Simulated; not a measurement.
# ClGaHO radical: one molecule under many settings, part 2 of 2

Gaussian basis; the settings change from run to run. Earlier steps stand in the parts before.

### 7 wB97/def2-TZVP

This run has density fitting with cc-pVTZ-jkfit, a grid of angular degree 23.

Contents of in.yaml:

```yaml
crystal:
  periodic: [false, false, false]
  atoms:
    - {symbol: O, position_ang: [-1.739834, -0.117749, -0.212241]}
    - {symbol: Ga, position_ang: [0.030907, 0.144264, -0.061166]}
    - {symbol: Cl, position_ang: [1.050733, -1.557300, 0.708767]}
    - {symbol: H, position_ang: [0.713694, 1.470485, -0.455661]}
basis:
  gaussian: {orbitals: def2-TZVP, fitting: {mean_field: cc-pVTZ-jkfit}, final_grid: {core_spheres: 8, valence_spheres: 7, degree: 23}}
magnetization: {spin_polarized: true, initial_magnetization: 1}
hamiltonian: {xc: {name: wB97}}
output: {forces: true}
```

Command:

```console
> dft run in.yaml --threads 2 --pin off --events-out ev --progress --plain --max-ram 22528MiB --backend cpu
```

Output:

```text
Functional definition: wB97
  name "wB97"
  cite "Chai & Head-Gordon, J. Chem. Phys. 128, 084106 (2008) doi:10.1063/1.2834918"
  cite "Becke, J. Chem. Phys. 107, 8554 (1997) doi:10.1063/1.475007"
  parameter omega = 0.4/bohr
  parameter cx1 = 1.13116
  parameter cx2 = -2.74915
  parameter cx3 = 12.0900
  parameter cx4 = -5.71642
  parameter css1 = -2.55352
  parameter css2 = 11.8926
  parameter css3 = -26.9452
  parameter css4 = 17.0927
  parameter cos1 = 3.99051
  parameter cos2 = -17.0066
  parameter cos3 = 1.07292
  parameter cos4 = 8.88211
  # The coefficients of nought are those of the uniform gas.
  exchange = spin_sum(e_x_unif_sr(omega)*poly(b97_u_x, 1, cx1, cx2, cx3, cx4)) + exact_x_lr(omega)
  correlation = spin_sum(e_c_pw_same_spin*poly(b97_u_same, 1, css1, css2, css3, css4))
      + integral(e_c_pw_opposite_spin*poly(b97_u_opposite, 1, cos1, cos2, cos3, cos4))
437 factors; integrals over basis functions are off by at most 7.2e-1 eV
437 factors; integrals over basis functions are off by at most 4.1e-5 eV
mean field evaluation 1: about -66956.7431 eV, gradient 4.9e1 eV
mean field evaluation 2: about -66899.4451 eV, gradient 1.2e2 eV
mean field evaluation 4: about -66967.8225 eV, gradient 9.2e0 eV
mean field evaluation 8: about -66968.6436 eV, gradient 7.5e-1 eV
mean field evaluation 16: about -66968.7214 eV, gradient 5.6e-3 eV
mean field evaluation 32: about -66968.7214 eV, gradient 3.8e-5 eV
mean field -66968.72135772 eV, -2461.0551168664 hartree, gradient 1.3e-6 eV, S^2 0.755102; 4 other end points of the search recorded, 0 dependent functions left out
the calculation of the forces begins
reference -66968.72134810 eV, -2461.0551165131 hartree; 29, 28 occupied and 93, 94 virtual orbitals, 437 factors
Total energy: -66968.72134810 eV, -2461.0551165131 hartree
Atom 0 at    -1.739834    -0.117749    -0.212241 Å, force     0.013182     0.006049     0.000207 eV/Å
Atom 1 at     0.030907     0.144264    -0.061166 Å, force     0.193947    -0.053346     0.044782 eV/Å
Atom 2 at     1.050733    -1.557300     0.708767 Å, force    -0.120799     0.195878    -0.088590 eV/Å
Atom 3 at     0.713694     1.470485    -0.455661 Å, force    -0.086330    -0.148580     0.043602 eV/Å
Dipole moment:     0.221546     0.355339    -0.099799 e Å
```

Run time: 8 s. Hardware: 2 threads of AMD EPYC 7R13, shared host.

Largest force 0.247 eV/Å, dipole 2.07 D, ⟨S²⟩ 0.755.

### 8 PBEsol/def2-TZVPD

Options: density fitting with def2-universal-jkfit, a grid of angular degree 47, a point charge of 1.00 e beside it, D3(BJ) with three-body dispersion, the search for lower states set to off.

Contents of in.yaml:

```yaml
crystal:
  periodic: [false, false, false]
  atoms:
    - {symbol: O, position_ang: [-1.739834, -0.117749, -0.212241]}
    - {symbol: Ga, position_ang: [0.030907, 0.144264, -0.061166]}
    - {symbol: Cl, position_ang: [1.050733, -1.557300, 0.708767]}
    - {symbol: H, position_ang: [0.713694, 1.470485, -0.455661]}
basis:
  gaussian: {orbitals: def2-TZVPD, fitting: {mean_field: def2-universal-jkfit}, final_grid: {core_spheres: 20, valence_spheres: 16, degree: 47}, point_charges: [{charge: 1.00, position_ang: [5.292, 0.888, 0.665]}]}
magnetization: {spin_polarized: true, initial_magnetization: 1}
hamiltonian: {xc: {name: PBEsol}, dispersion: d3bjatm}
scf: {lower_state_search: off}
```

Same command.

Output:

```text
Functional definition: PBEsol
  name "PBEsol"
  cite "Perdew et al., Phys. Rev. Lett. 100, 136406 (2008) doi:10.1103/PhysRevLett.100.136406"
  cite "Perdew, Burke & Ernzerhof, Phys. Rev. Lett. 77, 3865 (1996) doi:10.1103/PhysRevLett.77.3865"
  parent pbesol
  exchange = pbesol_x
  correlation = pbesol_c
these checks for a lower state are left out or cut short: stability, starts, cluster_reference, orbital_swaps, neighbouring_geometries, increment
489 factors; integrals over basis functions are off by at most 8.8e-1 eV
mean field evaluation 1: about -66866.5387 eV, gradient 6.3e1 eV
mean field evaluation 2: about -66602.1928 eV, gradient 1.6e2 eV
mean field evaluation 4: about -66856.7085 eV, gradient 7.7e1 eV
mean field evaluation 8: about -66885.1169 eV, gradient 1.5e0 eV
mean field evaluation 16: about -66885.1338 eV, gradient 3.9e-4 eV
mean field -66885.13383986 eV, -2457.9833322428 hartree, gradient 5.2e-6 eV, S^2 0.755036; 0 other end points of the search recorded, 0 dependent functions left out
reference -66885.13389781 eV, -2457.9833343725 hartree; 29, 28 occupied and 120, 121 virtual orbitals, 489 factors
Total energy: -66885.16094027 eV, -2457.9843281645 hartree
Checks for a lower state left out: stability, starts, cluster_reference, orbital_swaps, neighbouring_geometries, increment
```

Wall time 2.2 s (2 threads of AMD EPYC 7R13, shared host).

⟨S²⟩ 0.755.

### 9 r2SCAN0/def2-SVP

Set apart from the defaults: multiplicity 4, D4 dispersion.

Contents of in.yaml:

```yaml
crystal:
  periodic: [false, false, false]
  atoms:
    - {symbol: O, position_ang: [-1.739834, -0.117749, -0.212241]}
    - {symbol: Ga, position_ang: [0.030907, 0.144264, -0.061166]}
    - {symbol: Cl, position_ang: [1.050733, -1.557300, 0.708767]}
    - {symbol: H, position_ang: [0.713694, 1.470485, -0.455661]}
basis:
  gaussian: {orbitals: def2-SVP}
magnetization: {spin_polarized: true, initial_magnetization: 3}
hamiltonian: {xc: {name: r2SCAN0}, dispersion: d4}
output: {forces: true}
```

The command is unchanged.

Output:

```text
Functional definition: r2SCAN0
  name "r2SCAN0"
  cite "Bursch, Neugebauer, Ehlert & Grimme, J. Chem. Phys. 156, 134105 (2022) doi:10.1063/5.0086040"
  cite "Furness, Kaplan, Ning, Perdew & Sun, J. Phys. Chem. Lett. 11, 8208 (2020) doi:10.1021/acs.jpclett.0c02405"
  cite "Furness, Kaplan, Ning, Perdew & Sun, J. Phys. Chem. Lett. 11, 9248 (2020) doi:10.1021/acs.jpclett.0c03077"
  parent r2scan
  parameter a = 0.25
  parameter k0 = 0.174
  parameter k1 = 0.065
  parameter a1 = 4.9479
  exchange = (1 - a)*r2scan_x(k0 = k0, k1 = k1, a1 = a1) + a*exact_x
  correlation = r2scan_c
657 factors; integrals over basis functions are off by at most 1.1e-3 eV
mean field evaluation 1: about -66919.0360 eV, gradient 5.5e1 eV
mean field evaluation 2: about -66705.1085 eV, gradient 1.4e2 eV
mean field evaluation 4: about -66936.8361 eV, gradient 2.9e1 eV
mean field evaluation 8: about -66941.9164 eV, gradient 9.6e-1 eV
mean field evaluation 16: about -66942.2447 eV, gradient 2.1e0 eV
mean field evaluation 32: about -66942.5717 eV, gradient 3.4e-5 eV
mean field evaluation 64: about -66941.4965 eV, gradient 3.1e0 eV
mean field -66942.57171584 eV, -2460.0941352522 hartree, gradient 7.6e-6 eV, S^2 3.764840; 7 other end points of the search recorded, 0 dependent functions left out
the calculation of the forces begins
reference -66942.57172640 eV, -2460.0941356403 hartree; 30, 27 occupied and 39, 42 virtual orbitals, 657 factors
Total energy: -66942.59244250 eV, -2460.0948969429 hartree
Atom 0 at    -1.739834    -0.117749    -0.212241 Å, force    -2.955505    -0.236033    -0.331031 eV/Å
Atom 1 at     0.030907     0.144264    -0.061166 Å, force     2.992786     0.522006     0.240638 eV/Å
Atom 2 at     1.050733    -1.557300     0.708767 Å, force     0.217103    -0.460192     0.196184 eV/Å
Atom 3 at     0.713694     1.470485    -0.455661 Å, force    -0.254384     0.174220    -0.105791 eV/Å
Dipole moment:    -0.335934     0.238494    -0.136790 e Å
```

Run time: 13 s. Hardware: 2 threads of AMD EPYC 7R13, shared host.

Largest force 3.047 eV/Å, dipole 2.09 D, ⟨S²⟩ 3.765.

### 10 B97M-V/def2-TZVP

Set apart from the defaults: the search for lower states set to full.

Edit in.yaml of step 9 so:

```diff
@@ -8,5 +8,6 @@
 basis:
-  gaussian: {orbitals: def2-SVP}
-magnetization: {spin_polarized: true, initial_magnetization: 3}
-hamiltonian: {xc: {name: r2SCAN0}, dispersion: d4}
+  gaussian: {orbitals: def2-TZVP}
+magnetization: {spin_polarized: true, initial_magnetization: 1}
+hamiltonian: {xc: {name: B97M-V}}
+scf: {lower_state_search: full}
 output: {forces: true}
```

Same command.

Output:

```text
Functional definition: B97M-V
  name "B97M-V"
  cite "Mardirossian & Head-Gordon, J. Chem. Phys. 142, 074111 (2015) doi:10.1063/1.4907719"
  cite "Becke, J. Chem. Phys. 107, 8554 (1997) doi:10.1063/1.475007"
  cite "Vydrov & Van Voorhis, J. Chem. Phys. 133, 244103 (2010) doi:10.1063/1.3521275"
  # Of w^i u^j: cxij and so on, Table III.
  parameter cx00 = 1.000
  parameter cx01 = 1.308
  parameter cx02 = 1.901
  parameter cx10 = 0.416
  parameter cx11 = 3.070
  parameter css00 = 1.000
  parameter css02 = -1.855
  parameter css10 = -5.668
  parameter css32 = -20.497
  parameter css42 = -20.364
  parameter cos00 = 1.000
  parameter cos01 = 1.573
  parameter cos03 = -6.298
  parameter cos10 = 2.535
  parameter cos32 = -6.427
  parameter b = 6.0
  parameter c = 0.01
  gx(w, u) = cx00 + cx01*u + cx02*u^2 + (cx10 + cx11*u)*w
  gss(w, u) = css00 + css02*u^2 + css10*w + (css32*w^3 + css42*w^4)*u^2
  gos(w, u) = cos00 + cos01*u + cos03*u^3 + cos10*w + cos32*w^3*u^2
  exchange = spin_sum(e_x_unif_s*gx(b97_w, b97_u_x))
  correlation = spin_sum(e_c_pw_mod_same_spin*gss(b97_w, b97_u_same))
      + integral(e_c_pw_mod_opposite_spin*gos(b97_w_opposite, b97_u_opposite)) + vv10(b, c)
819 factors; their error is unknown
mean field evaluation 1: about -66932.9358 eV, gradient 5.8e1 eV
mean field evaluation 2: about -66710.6595 eV, gradient 1.4e2 eV
mean field evaluation 4: about -66944.5600 eV, gradient 3.5e1 eV
mean field evaluation 8: about -66951.1675 eV, gradient 1.2e0 eV
mean field evaluation 16: about -66951.1625 eV, gradient 5.4e-3 eV
mean field evaluation 32: about -66951.1625 eV, gradient 6.3e-6 eV
mean field evaluation 64: about -66934.7767 eV, gradient 2.3e1 eV
mean field evaluation 96: about -66923.1533 eV, gradient 6.6e1 eV
mean field evaluation 128: about -66951.1684 eV, gradient 2.2e-1 eV
mean field -66951.16249024 eV, -2460.4098403885 hartree, gradient 6.3e-6 eV, S^2 0.756403; 5 other end points of the search recorded, 0 dependent functions left out
the calculation of the forces begins
reference -66951.16253869 eV, -2460.4098421690 hartree; 29, 28 occupied and 93, 94 virtual orbitals, 819 factors
Total energy: -66951.16253869 eV, -2460.4098421690 hartree
Atom 0 at    -1.739834    -0.117749    -0.212241 Å, force     0.066953     0.007252     0.007222 eV/Å
Atom 1 at     0.030907     0.144264    -0.061166 Å, force    -0.073802    -0.046731     0.005249 eV/Å
Atom 2 at     1.050733    -1.557300     0.708767 Å, force    -0.008906     0.013033    -0.005594 eV/Å
Atom 3 at     0.713694     1.470485    -0.455661 Å, force     0.015755     0.026446    -0.006876 eV/Å
Dipole moment:     0.207117     0.307515    -0.084193 e Å
```

It took 31 s on 2 threads of AMD EPYC 7R13, shared host.

Largest force 0.088 eV/Å, dipole 1.83 D, ⟨S²⟩ 0.756.

### 11 All runs side by side

```csv
level,charge,multiplicity,geometry,functions,energy (eV),time
wB97X-V/aug-cc-pVTZ,0,2,relaxed,178,-66958.726,28 s
r2SCAN/aug-pcseg-2,0,2,relaxed,178,-66964.161,18 s
B2PLYP/def2-mTZVP,0,2,relaxed,85,-66949.021,7 s
rPW86-PBE/cc-pVTZ-DK,0,4,relaxed,121,-67555.760,51 s
rPW86-PBE/aug-cc-pVTZ,0,2,"relaxed, point charge",178,-67002.089,33 s
wB97/def2-TZVP,0,2,relaxed,122,-66968.721,8 s
PBEsol/def2-TZVPD,0,2,"relaxed, point charge",149,-66885.161,2.2 s
r2SCAN0/def2-SVP,0,4,relaxed,69,-66942.592,13 s
B97M-V/def2-TZVP,0,2,relaxed,122,-66951.163,31 s
```

### 12 Outcome

This closing draws on all 2 parts.

```
                                         quantity                       value
                                             runs                           9
                                         quickest    PBEsol/def2-TZVPD, 2.2 s
                                          slowest  rPW86-PBE/cc-pVTZ-DK, 51 s
spread of total energies, same state and geometry                     19.7 eV
                  dipole, same state and geometry              1.83 to 2.09 D
```

**Reading.** rPW86-PBE/cc-pVTZ-DK took 23 times as long as PBEsol/def2-TZVPD. The jobs differ in tasks and options as well as level. Total energies at one charge and spin differ by 20 eV between levels, so only differences within one level mean anything. At the PBE0-D4/def2-TZVP geometry and in the same state, runs without warnings or point charges leave forces up to 0.25 eV/Å (wB97/def2-TZVP). At that geometry and state the dipole changes by 14 % between the lowest and highest value.
